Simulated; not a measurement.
# InSb: energies, forces and stress near the listed structure

Aim: see how energy, forces, stress and gap of InSb answer to moves of single atoms, random distortions, distortions that keep the symmetry. Nothing is relaxed unless a step says so.

Method: DFT PBE, scalar-relativistic, plane waves, PAW.

## Step 1: The system as given

It takes space group Pmm2 (No. 25, orthorhombic). The conventional cell has a = 3.041 Å, b = 6.147 Å, c = 3.139 Å, α = 90.00°, β = 90.00°, γ = 90.00°. In (site symmetry mm2) is surrounded by 4 In at 3.04 to 3.14 Å and 2 Sb at 3.18 Å. Around Sb (site symmetry mm2) lie 4 Sb at 3.04 to 3.14 Å and 2 In at 3.18 Å.

As a file:

```cif
data_structure
_symmetry_space_group_name_H-M 'Pmm2'
_symmetry_Int_Tables_number 25
_cell_length_a 3.0415
_cell_length_b 6.1468
_cell_length_c 3.1394
_cell_angle_alpha 90.000
_cell_angle_beta 90.000
_cell_angle_gamma 90.000
_cell_volume 58.69
loop_
_atom_site_label
_atom_site_type_symbol
_atom_site_symmetry_multiplicity
_atom_site_Wyckoff_symbol
_atom_site_fract_x
_atom_site_fract_y
_atom_site_fract_z
_atom_site_occupancy
In1 In 1 a 0.00000 0.00000 0.99752 1
Sb1 Sb 1 b 0.00000 0.50000 0.25248 1
```

The structure comes from the Materials Project (structure only).

## Step 2: A single atom displaced

Against the listed cell: atom 2 (Sb) moved by 0.04 Å.

input.yaml

```yaml
crystal:
  lattice:
    - [3.041463, 0.0, 0.0]
    - [0.0, 6.14685, 0.0]
    - [0.0, 0.0, 3.139417]
  atoms:
    - { symbol: In, position: [0.0, 0.0, 0.997523] }
    - { symbol: Sb, position: [0.0, 0.5, 0.2668108715] }
basis:
  ecutwfc: 420
kpoints:
  mp_grid: { grid: [14, 8, 14] }
hamiltonian:
  xc: pbe
scf:
  occupations: { method: gaussian, width: 0.1 }
output:
  forces: true
  stress: true
  eigenvalues: true
```

On the command line:

```bash
$ dft run input.yaml --threads 1 --pin off --max-ram 1331MiB --backend cpu --events-out ev --progress --plain --runs-dir out
```

Output:

```text
Warning: RAYON_NUM_THREADS=1 ignored (pool sized by the plan → 1); use --threads N
Engine: dft, x86_64-unknown-linux-gnu
Pseudopotentials: kind: paw
Pseudopotential: In, paw, valence charge 13, recommended cutoff 420 eV (normal), In.paw
Pseudopotential: Sb, paw, valence charge 15, recommended cutoff 420 eV (normal), Sb.paw
Functional definition: PBE
  parameter kappa = 0.804
  parameter beta = 0.06672455060314922
  exchange = pbe_x(kappa = kappa, mu = beta*pi^2/3)
  correlation = pbe_c(beta = beta)
Crystal: 2 atoms, lattice volume = 58.693 Å³
Basis set: ecut = 420 eV, 1161 PW (Γ), exchange–correlation on 48×90×48 points (8 copies of the dense FFT grid, shifted against one another)
Bands: 18, of which v1, the nominal top of the filled ones, is band 14 counted from 1 (13 counted from 0)
Symmetry: 4 space group operations
Space group: Pmm2 (ITA 25), of the structure as read, at distance tolerance 3.9e-5 Å
k-points: 320 of 1568 (time reversal used)
Non-local potential: In, projectors of the file, l = 0: 2, l = 1: 2, l = 2: 2, l = 3: 2
Non-local potential: Sb, projectors of the file, l = 0: 2, l = 1: 2, l = 2: 2, l = 3: 2
PAW form: soft (Blöchl's): semilocal exchange-correlation on the pseudo side does not see the compensation charge
PAW one-centre angular grid: In, 590 points (default); XC on 64 Gauss nodes
PAW one-centre angular grid: Sb, 590 points (default); XC on 64 Gauss nodes
Initial density: superposition of atomic densities (neutral atoms: chi_scale 0, normalization atom), corrected by the library's trained network
Initial wavefunctions: pseudopotential atomic-orbital guess
Functional: x = pbe(κ = 0.804, μ = 0.2195149727645171), c = pbe(β = 0.06672455060314922)
SCF iter   1: F=—  HF=-12082.195606 eV  |F-HF|=—  |Δ(HF+E_count)|=         —  Δρ=1.11e-3  dr2=1.97e-3  ethr=1.77e-3  ⟨swp⟩=5.7  Hψ=28557  notcnv=0
preconditioner: auto → Kerker (q_TF=auto, 2.412 Å⁻¹)  [metal: Δε(μ)=0.005 eV  Ē_g=13.777 eV  σ=0.100 eV  W_gap=0.03  n_scr=16 (ndim 8)  ℏωp=20.6 eV  f_vac=0.000  D(μ)=1.32/eV (n_scr^D=4)]
SCF iter   2: F=—  HF=-12082.193734 eV  |F-HF|=—  |Δ(HF+E_count)|=   1.87e-3  Δρ=7.55e-4  dr2=8.76e-4  ethr=7.04e-6  ⟨swp⟩=2.1  Hψ=10673  notcnv=0
SCF iter   3: F=—  HF=-12082.193686 eV  |F-HF|=—  |Δ(HF+E_count)|=   4.81e-5  Δρ=4.79e-4  dr2=1.05e-4  ethr=3.13e-6  ⟨swp⟩=2.0  Hψ=8475  notcnv=0
SCF iter   4: F=—  HF=-12082.193648 eV  |F-HF|=—  |Δ(HF+E_count)|=   3.74e-5  Δρ=2.39e-4  dr2=2.13e-5  ethr=3.75e-7  ⟨swp⟩=2.6  Hψ=8459  notcnv=0
SCF iter   5: F=—  HF=-12082.193638 eV  |F-HF|=—  |Δ(HF+E_count)|=   1.05e-5  Δρ=5.89e-5  dr2=1.70e-6  ethr=7.62e-8  ⟨swp⟩=2.0  Hψ=10195  notcnv=0
SCF iter   6: F=—  HF=-12082.193638 eV  |F-HF|=—  |Δ(HF+E_count)|=   2.04e-7  Δρ=3.30e-5  dr2=4.41e-7  ethr=6.07e-9  ⟨swp⟩=2.9  Hψ=10404  notcnv=0
SCF iter   7: F=-12082.193637 eV  HF=-12082.193637 eV  |F-HF|=4.73e-8  |Δ(HF+E_count)|=   1.64e-7  Δρ=1.10e-5  dr2=5.02e-8  ethr=3.57e-10  ⟨swp⟩=3.9  Hψ=22482  notcnv=0
SCF 1 converged in 7 iterations: F = -12082.193637 eV  dr2 = 5.02e-8
SCF converged after 7 iterations
Free energy (F): -12082.193637 eV
Harris-Foulkes:  -12082.193637 eV  (|F-HF|=4.73e-8)
Internal energy: -12082.187064 eV  (E = F + TS)
E sigma→0 (E₀):  -12082.190351 eV
Entropy (-TS):   -0.006574 eV (-3.287 meV/atom)
Fermi energy:    9.365042 eV
--- Per-component energies (eV) ---
  E_band       = -208.669600
  E_kinetic    = 447.596319
  E_local      = -2739.853992  (includes V_loc(G=0)·N_el)
  E_nonlocal   = 728.106633
  E_hartree    = 1172.284315
  E_xc         = -353.906855
  E_vxc        = -195.548358  (∫ρ·V_xc dr)
  E_paw        = -8727.594071  (= ΣΔE_a)
  E_vpaw       = -793.551578  (= ΣTr[D̂ρ^β])
  E_aug_tail   = 0.000024  (compensation charges beyond the density's cutoff)
  E_ewald      = -2608.819437
  E_smearing   = -0.006574  (= −TS)
  E_closure    = 0.000000  (closes the sum)
  Σ components = -12082.193637   (vs F -12082.193637, Δ=0.00e0)
--- Forces (eV/Å), atoms counted from 1 ---
  atom   1  In     0.00000000    -0.00000000     0.01097382
  atom   2  Sb    -0.00000000     0.00000000    -0.01097358
  max |Σ_I F_I| component: 2.45e-7 eV/Å
--- Stress (GPa, compression-positive) ---
        0.375903      -0.000000       0.000000
       -0.000000      -0.306303      -0.000000
        0.000000      -0.000000       0.358250
  P = ⅓ Tr σ = 0.1426 GPa (1.426 kbar)
--- Band table (eV; the first three rows and the last of 320) ---
  k-point 0: bands = ["-19.7768", "-19.6365", "-19.5900", "-19.5751", "-19.5707", "-5.5357", "-5.3118", "-5.0059", "-4.9610", "-4.8882", "-2.1707", "2.6128", "4.8952", "13.1444", "13.9485", "14.6175", "16.1106", "17.8422"]
  k-point 1: bands = ["-19.7725", "-19.6336", "-19.5919", "-19.5773", "-19.5705", "-5.5229", "-5.3001", "-5.0166", "-4.9602", "-4.8956", "-2.0973", "2.6870", "4.9762", "12.1832", "14.0221", "14.6406", "16.1737", "17.9059"]
  k-point 2: bands = ["-19.7612", "-19.6245", "-19.5972", "-19.5835", "-19.5700", "-5.4919", "-5.2626", "-5.0464", "-4.9579", "-4.9164", "-1.8786", "2.9099", "5.2158", "10.4947", "14.2377", "14.6301", "14.8499", "18.1001"]
  k-point 319: bands = ["-19.6942", "-19.6272", "-19.6131", "-19.5455", "-19.5162", "-5.3305", "-5.1863", "-5.1737", "-4.9764", "-4.6975", "3.3510", "6.5262", "6.7620", "8.0003", "9.5131", "9.6193", "12.3939", "13.6764"]
```

Wall time 61 s (1 thread of an x86-64 CPU, shared host); peak memory 0.63 GiB.

## Step 3: Random moves and strain, cell strained

Against the listed cell: strain xx, yy, zz, yz, xz, xy = +1.1, +2.9, +1.7, +0.3, -0.6, -0.3 %; atoms moved by 0.10 Å root mean square, at most 0.10 Å.

input.yaml

```yaml
crystal:
  lattice:
    - [3.0740674834, -0.0079686331, -0.0167584611]
    - [-0.016104747, 6.323264595, 0.0165350265]
    - [-0.0172981877, 0.0084450317, 3.1917824756]
  atoms:
    - { symbol: In, position: [-0.0135066578, 0.0054222895, 0.9704925036] }
    - { symbol: Sb, position: [0.0135066578, 0.4945777105, 0.2795074964] }
basis:
  ecutwfc: 420
kpoints:
  mp_grid: { grid: [12, 6, 12] }
hamiltonian:
  xc: pbe
scf:
  occupations: { method: gaussian, width: 0.1 }
output:
  forces: true
  stress: true
  eigenvalues: true
```

On the command line:

```bash
$ dft run input.yaml --threads 1 --pin off --max-ram 1331MiB --backend cpu --events-out ev --progress --plain --runs-dir out
```

Output:

```text
Warning: RAYON_NUM_THREADS=1 ignored (pool sized by the plan → 1); use --threads N
Engine: dft, x86_64-unknown-linux-gnu
Pseudopotentials: kind: paw
Pseudopotential: In, paw, valence charge 13, recommended cutoff 420 eV (normal), In.paw
Pseudopotential: Sb, paw, valence charge 15, recommended cutoff 420 eV (normal), Sb.paw
Functional definition: PBE
  parameter kappa = 0.804
  parameter beta = 0.06672455060314922
  exchange = pbe_x(kappa = kappa, mu = beta*pi^2/3)
  correlation = pbe_c(beta = beta)
Crystal: 2 atoms, lattice volume = 62.040 Å³
Basis set: ecut = 420 eV, 1221 PW (Γ), exchange–correlation on 48×90×48 points (8 copies of the dense FFT grid, shifted against one another)
Bands: 18, of which v1, the nominal top of the filled ones, is band 14 counted from 1 (13 counted from 0)
Symmetry: 1 space group operations
Space group: P1 (ITA 1), of the structure as read, at distance tolerance 4.0e-5 Å
k-points: 436 of 864 (time reversal used)
Non-local potential: In, projectors of the file, l = 0: 2, l = 1: 2, l = 2: 2, l = 3: 2
Non-local potential: Sb, projectors of the file, l = 0: 2, l = 1: 2, l = 2: 2, l = 3: 2
PAW form: soft (Blöchl's): semilocal exchange-correlation on the pseudo side does not see the compensation charge
PAW one-centre angular grid: In, 590 points (default); XC on 64 Gauss nodes
PAW one-centre angular grid: Sb, 590 points (default); XC on 64 Gauss nodes
Initial density: superposition of atomic densities (neutral atoms: chi_scale 0, normalization atom), corrected by the library's trained network
Initial wavefunctions: pseudopotential atomic-orbital guess
Functional: x = pbe(κ = 0.804, μ = 0.2195149727645171), c = pbe(β = 0.06672455060314922)
SCF iter   1: F=—  HF=-12082.199097 eV  |F-HF|=—  |Δ(HF+E_count)|=         —  Δρ=1.50e-3  dr2=4.35e-3  ethr=1.77e-3  ⟨swp⟩=5.7  Hψ=39090  notcnv=0
preconditioner: auto → Kerker (q_TF=auto, 2.389 Å⁻¹)  [metal: Δε(μ)=0.027 eV  Ē_g=13.580 eV  σ=0.100 eV  W_gap=0.15  n_scr=16 (ndim 8)  ℏωp=20.0 eV  f_vac=0.000  D(μ)=0.54/eV (n_scr^D=2)]
SCF iter   2: F=—  HF=-12082.196914 eV  |F-HF|=—  |Δ(HF+E_count)|=   2.18e-3  Δρ=1.00e-3  dr2=2.24e-3  ethr=1.55e-5  ⟨swp⟩=2.1  Hψ=13821  notcnv=0
SCF iter   3: F=—  HF=-12082.196541 eV  |F-HF|=—  |Δ(HF+E_count)|=   3.73e-4  Δρ=6.20e-4  dr2=3.04e-4  ethr=8.01e-6  ⟨swp⟩=2.6  Hψ=11683  notcnv=0
SCF iter   4: F=—  HF=-12082.196450 eV  |F-HF|=—  |Δ(HF+E_count)|=   9.15e-5  Δρ=3.34e-4  dr2=7.09e-5  ethr=1.09e-6  ⟨swp⟩=2.3  Hψ=11560  notcnv=0
SCF iter   5: F=—  HF=-12082.196437 eV  |F-HF|=—  |Δ(HF+E_count)|=   1.30e-5  Δρ=2.05e-4  dr2=1.73e-5  ethr=2.53e-7  ⟨swp⟩=2.0  Hψ=13888  notcnv=0
SCF iter   6: F=—  HF=-12082.196429 eV  |F-HF|=—  |Δ(HF+E_count)|=   7.80e-6  Δρ=8.65e-5  dr2=2.87e-6  ethr=6.17e-8  ⟨swp⟩=3.0  Hψ=16194  notcnv=0
SCF iter   7: F=—  HF=-12082.196427 eV  |F-HF|=—  |Δ(HF+E_count)|=   1.41e-6  Δρ=2.20e-5  dr2=2.01e-7  ethr=1.03e-8  ⟨swp⟩=2.0  Hψ=10790  notcnv=0
SCF iter   8: F=-12082.196427 eV  HF=-12082.196427 eV  |F-HF|=6.20e-10  |Δ(HF+E_count)|=   8.42e-8  Δρ=2.42e-6  dr2=3.53e-9  ethr=3.57e-10  ⟨swp⟩=6.0  Hψ=32034  notcnv=0
SCF 1 converged in 8 iterations: F = -12082.196427 eV  dr2 = 3.53e-9
SCF converged after 8 iterations
Free energy (F): -12082.196427 eV
Harris-Foulkes:  -12082.196427 eV  (|F-HF|=6.20e-10)
Internal energy: -12082.193834 eV  (E = F + TS)
E sigma→0 (E₀):  -12082.195131 eV
Entropy (-TS):   -0.002593 eV (-1.297 meV/atom)
Fermi energy:    8.623491 eV
--- Per-component energies (eV) ---
  E_band       = -227.701375
  E_kinetic    = 446.177432
  E_local      = -2816.280361  (includes V_loc(G=0)·N_el)
  E_nonlocal   = 727.899872
  E_hartree    = 1201.081144
  E_xc         = -353.320344
  E_vxc        = -194.709985  (∫ρ·V_xc dr)
  E_paw        = -8727.220755  (= ΣΔE_a)
  E_vpaw       = -792.949000  (= ΣTr[D̂ρ^β])
  E_aug_tail   = 0.000024  (compensation charges beyond the density's cutoff)
  E_ewald      = -2560.530846
  E_smearing   = -0.002593  (= −TS)
  E_closure    = 0.000000  (closes the sum)
  Σ components = -12082.196427   (vs F -12082.196427, Δ=0.00e0)
--- Forces (eV/Å), atoms counted from 1 ---
  atom   1  In     0.01076861    -0.05152507     0.03501188
  atom   2  Sb    -0.01076918     0.05152268    -0.03501518
  max |Σ_I F_I| component: 3.30e-6 eV/Å
--- Stress (GPa, compression-positive) ---
       -0.145251       0.051297       0.136119
        0.051297      -2.831598       0.089837
        0.136119       0.089837      -2.879978
  P = ⅓ Tr σ = -1.9523 GPa (-19.523 kbar)
--- Band table (eV; the first three rows and the last of 436) ---
  k-point 0: bands = ["-20.4375", "-20.3183", "-20.2777", "-20.2726", "-20.2532", "-6.2264", "-6.0144", "-5.7553", "-5.7063", "-5.6417", "-2.5941", "1.9242", "4.4686", "12.1964", "13.1858", "13.3498", "15.2887", "16.8846"]
  k-point 1: bands = ["-20.4322", "-20.3153", "-20.2798", "-20.2751", "-20.2530", "-6.2115", "-6.0002", "-5.7677", "-5.7054", "-5.6504", "-2.4994", "2.0214", "4.5750", "11.0642", "13.2785", "13.3712", "15.0313", "17.0373"]
  k-point 2: bands = ["-20.4190", "-20.3059", "-20.2856", "-20.2819", "-20.2525", "-6.1777", "-5.9546", "-5.8014", "-5.7029", "-5.6740", "-2.2184", "2.3128", "4.8883", "9.1661", "13.2307", "13.3294", "13.5485", "16.9091"]
  k-point 435: bands = ["-20.3678", "-20.3049", "-20.3027", "-20.2433", "-20.2049", "-6.0362", "-5.9118", "-5.8986", "-5.7182", "-5.4664", "2.5742", "5.9201", "6.1924", "7.4187", "8.6857", "8.9317", "11.7785", "12.4904"]
```

Run time: 1.8 min. Hardware: 1 thread of an x86-64 CPU, shared host; peak memory 0.75 GiB.

Sizes of the forces (eV/Å): In1 0.06, Sb2 0.06.

## Step 4: A change within the space group

The change: strain xx, yy, zz, yz, xz, xy = -6.4, -7.3, +2.1, +0.0, +0.0, +0.0 %; atoms moved by 0.03 Å root mean square, at most 0.03 Å.

input.yaml

```yaml
crystal:
  lattice:
    - [2.8471743436, 0.0, 0.0]
    - [0.0, 5.6972079225, 0.0]
    - [0.0, 0.0, 3.2068516772]
  atoms:
    - { symbol: In, position: [0.0, 0.0, 0.9879670856] }
    - { symbol: Sb, position: [0.0, 0.5, 0.2620329144] }
basis:
  ecutwfc: 420
kpoints:
  mp_grid: { grid: [14, 8, 14] }
hamiltonian:
  xc: pbe
scf:
  occupations: { method: gaussian, width: 0.1 }
output:
  forces: true
  stress: true
  eigenvalues: true
  populations: true
```

On the command line:

```bash
$ dft run input.yaml --threads 1 --pin off --max-ram 1331MiB --backend cpu --events-out ev --progress --plain --runs-dir out
```

Output:

```text
Warning: RAYON_NUM_THREADS=1 ignored (pool sized by the plan → 1); use --threads N
Engine: dft, x86_64-unknown-linux-gnu
Pseudopotentials: kind: paw
Pseudopotential: In, paw, valence charge 13, recommended cutoff 420 eV (normal), In.paw
Pseudopotential: Sb, paw, valence charge 15, recommended cutoff 420 eV (normal), Sb.paw
Functional definition: PBE
  parameter kappa = 0.804
  parameter beta = 0.06672455060314922
  exchange = pbe_x(kappa = kappa, mu = beta*pi^2/3)
  correlation = pbe_c(beta = beta)
Crystal: 2 atoms, lattice volume = 52.018 Å³
Basis set: ecut = 420 eV, 1017 PW (Γ), exchange–correlation on 40×80×48 points (8 copies of the dense FFT grid, shifted against one another)
Bands: 18, of which v1, the nominal top of the filled ones, is band 14 counted from 1 (13 counted from 0)
Symmetry: 4 space group operations
Space group: Pmm2 (ITA 25), of the structure as read, at distance tolerance 3.7e-5 Å
k-points: 320 of 1568 (time reversal used)
Non-local potential: In, projectors of the file, l = 0: 2, l = 1: 2, l = 2: 2, l = 3: 2
Non-local potential: Sb, projectors of the file, l = 0: 2, l = 1: 2, l = 2: 2, l = 3: 2
PAW form: soft (Blöchl's): semilocal exchange-correlation on the pseudo side does not see the compensation charge
PAW one-centre angular grid: In, 590 points (default); XC on 64 Gauss nodes
PAW one-centre angular grid: Sb, 590 points (default); XC on 64 Gauss nodes
Initial density: superposition of atomic densities (neutral atoms: chi_scale 0, normalization atom), corrected by the library's trained network
Initial wavefunctions: pseudopotential atomic-orbital guess
Functional: x = pbe(κ = 0.804, μ = 0.2195149727645171), c = pbe(β = 0.06672455060314922)
SCF iter   1: F=—  HF=-12081.986432 eV  |F-HF|=—  |Δ(HF+E_count)|=         —  Δρ=1.60e-3  dr2=5.29e-3  ethr=1.77e-3  ⟨swp⟩=5.6  Hψ=28555  notcnv=0
preconditioner: auto → Kerker (q_TF=auto, 2.461 Å⁻¹)  [metal: Δε(μ)=0.002 eV  Ē_g=14.302 eV  σ=0.100 eV  W_gap=0.01  n_scr=12 (ndim 8)  ℏωp=21.8 eV  f_vac=0.000  D(μ)=1.29/eV (n_scr^D=4)]
SCF iter   2: F=—  HF=-12081.984259 eV  |F-HF|=—  |Δ(HF+E_count)|=   2.17e-3  Δρ=1.10e-3  dr2=2.44e-3  ethr=1.89e-5  ⟨swp⟩=2.6  Hψ=11758  notcnv=0
SCF iter   3: F=—  HF=-12081.983891 eV  |F-HF|=—  |Δ(HF+E_count)|=   3.69e-4  Δρ=6.18e-4  dr2=2.02e-4  ethr=8.73e-6  ⟨swp⟩=2.9  Hψ=10257  notcnv=0
SCF iter   4: F=—  HF=-12081.983812 eV  |F-HF|=—  |Δ(HF+E_count)|=   7.84e-5  Δρ=3.49e-4  dr2=4.40e-5  ethr=7.20e-7  ⟨swp⟩=2.2  Hψ=10149  notcnv=0
SCF iter   5: F=—  HF=-12081.983792 eV  |F-HF|=—  |Δ(HF+E_count)|=   2.02e-5  Δρ=1.06e-4  dr2=3.99e-6  ethr=1.57e-7  ⟨swp⟩=2.0  Hψ=10205  notcnv=0
SCF iter   6: F=—  HF=-12081.983791 eV  |F-HF|=—  |Δ(HF+E_count)|=   1.12e-6  Δρ=4.20e-5  dr2=5.83e-7  ethr=1.43e-8  ⟨swp⟩=2.7  Hψ=10371  notcnv=0
SCF iter   7: F=-12081.983791 eV  HF=-12081.983791 eV  |F-HF|=5.82e-8  |Δ(HF+E_count)|=   2.23e-7  Δρ=1.33e-5  dr2=5.74e-8  ethr=3.57e-10  ⟨swp⟩=5.8  Hψ=23411  notcnv=0
SCF 1 converged in 7 iterations: F = -12081.983791 eV  dr2 = 5.74e-8
SCF converged after 7 iterations
Free energy (F): -12081.983791 eV
Harris-Foulkes:  -12081.983791 eV  (|F-HF|=5.82e-8)
Internal energy: -12081.976869 eV  (E = F + TS)
E sigma→0 (E₀):  -12081.980330 eV
Entropy (-TS):   -0.006921 eV (-3.461 meV/atom)
Fermi energy:    11.135630 eV
--- Per-component energies (eV) ---
  E_band       = -164.289846
  E_kinetic    = 451.378555
  E_local      = -2579.080398  (includes V_loc(G=0)·N_el)
  E_nonlocal   = 728.716424
  E_hartree    = 1113.685727
  E_xc         = -355.458191
  E_vxc        = -197.733855  (∫ρ·V_xc dr)
  E_paw        = -8728.463137  (= ΣΔE_a)
  E_vpaw       = -794.955556  (= ΣTr[D̂ρ^β])
  E_aug_tail   = 0.000024  (compensation charges beyond the density's cutoff)
  E_ewald      = -2712.755875
  E_smearing   = -0.006921  (= −TS)
  E_closure    = -0.000000  (closes the sum)
  Σ components = -12081.983791   (vs F -12081.983791, Δ=0.00e0)
--- Forces (eV/Å), atoms counted from 1 ---
  atom   1  In     0.00000000    -0.00000000    -0.21404640
  atom   2  Sb     0.00000000     0.00000000     0.21405988
  max |Σ_I F_I| component: 1.35e-5 eV/Å
--- Stress (GPa, compression-positive) ---
       13.655095       0.000000       0.000000
        0.000000       8.012874       0.000000
        0.000000       0.000000       1.266247
  P = ⅓ Tr σ = 7.6447 GPa (76.447 kbar)
--- Band table (eV; the first three rows and the last of 320) ---
  k-point 0: bands = ["-18.2812", "-18.0538", "-17.9935", "-17.9846", "-17.9582", "-3.9786", "-3.6447", "-3.3207", "-3.1462", "-3.0841", "-1.1912", "4.4273", "6.0176", "13.7011", "16.5303", "17.1932", "17.7858", "20.0589"]
  k-point 1: bands = ["-18.2789", "-18.0503", "-17.9953", "-17.9860", "-17.9581", "-3.9729", "-3.6298", "-3.3307", "-3.1456", "-3.0897", "-1.1222", "4.4939", "6.0956", "12.7829", "16.8843", "17.2633", "17.6578", "19.7187"]
  k-point 2: bands = ["-18.2729", "-18.0399", "-18.0004", "-17.9899", "-17.9578", "-3.9583", "-3.5868", "-3.3585", "-3.1439", "-3.1051", "-0.9170", "4.6925", "6.3252", "11.1890", "16.0324", "17.0771", "17.4682", "19.9845"]
  k-point 319: bands = ["-18.1399", "-18.0754", "-18.0172", "-17.9605", "-17.8731", "-3.6717", "-3.5564", "-3.4413", "-3.2707", "-2.8357", "5.1801", "7.3301", "8.6789", "9.5544", "10.8679", "11.5297", "13.8596", "15.2833"]
--- Löwdin populations: 2 sites ---
  site symbol       q [e]
     0     In     13.1021
     1     Sb     14.8379
  spilling = 0.002141 (of n_electrons = 28.000000)
```

Wall time 76 s (1 thread of an x86-64 CPU, shared host); peak memory 0.59 GiB.

Per atom:

```
atom  Löwdin electrons
 In1             13.10
 Sb2             14.84
```

## Step 5: Results

```
step                                    case  energy (meV/atom)  pressure (GPa)  largest force (eV/Å)  gap on the mesh (eV)
   2                 a single atom displaced               +0.0             0.1                  0.01                  0.00
   3  random moves and strain, cell strained              -2.4*            -2.0                  0.06                  0.00
   4         a change within the space group             +105.0             7.6                  0.21                  0.00
```

Energies are counted from step 2, with the smearing taken to zero; a star marks another k mesh, which can shift energies by itself, so starred rows don't rank against the others. A gap of 0.00 means none on the mesh at this level.

Among the distorted cells of the listed formula and level the largest force, 0.21 eV/Å, comes in step 4, shared by 2 atoms. The distorted cells of the listed formula and level show no gap on the mesh. Spin-orbit coupling is left out for Sb.
